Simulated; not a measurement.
## Ti3Ag under changes of volume

One of the cells (17.312 Å³/atom); the others are scaled copies at fixed shape and fractional positions:

```
Ag Ti
1.0
     4.18700    0.00000    0.00000
     0.00000    4.18700    0.00000
     0.00000    0.00000    3.95000
Ag Ti
1 3
Direct
  0.00000 0.00000 0.00000
  0.50000 0.50000 0.00000
  0.50000 0.00000 0.50000
  0.00000 0.50000 0.50000
```

| Property | Result |
| --- | --- |
| Program | unnamed code |
| Functional | LDA |
| Potentials or basis | built-in PAW |
| Cutoff | 420 eV (not typed: the program's choice for these potentials) |
| k mesh | 7 × 7 × 7 |
| Occupations | fermi-dirac, width 0.05 eV |
| Spin | no spin polarisation |

```tsv
volume (Å³/atom)	energy over the lowest point (meV/atom)	pressure (GPa)
16.273	0.00	-3.4
16.619	10.28	-5.9
16.966	25.58	-8.1
17.312	?	?
17.658	69.15	-11.8
18.004	96.49	-13.3
18.351	126.98	-14.7
```

Task: What does the run at 17.312 Å³/atom give?

Result: Energy over the lowest point 45.37 meV/atom; pressure -10.0 GPa.

Worked out: A Birch-Murnaghan fit of order 3 (a polynomial in V^(-2/3)) to the other rows has its minimum at 15.85 Å³/atom, just outside them, with B0 = V·E''(V) = 140 GPa and B' = 4.5 at fixed shape and positions, which overstates the stiffness. It gives 45.39 meV/atom at 17.312 Å³/atom, against the run's 45.37, and -dE/dV = -10.1 GPa, against -10.0.

Energies are extrapolated to zero smearing.

Caveats: the PAW data sets come from PBE, with cores solved anew for the run's functional, which leaves a small shift of forces and pressure.

Cost: 7 timed runs behind this (LDA single point; inputs of 4 atoms) took 1.8 to 2.7 s of wall time each (median 2 s), on 2 threads of AMD EPYC 7R43 (Zen 3). Launch command: `dft run input.yaml --threads 2 --pin off --max-ram 5632MiB --backend cpu --events-out ev --progress --plain --runs-dir out`. The hosts were shared, so the times are rough. The program was a development build.
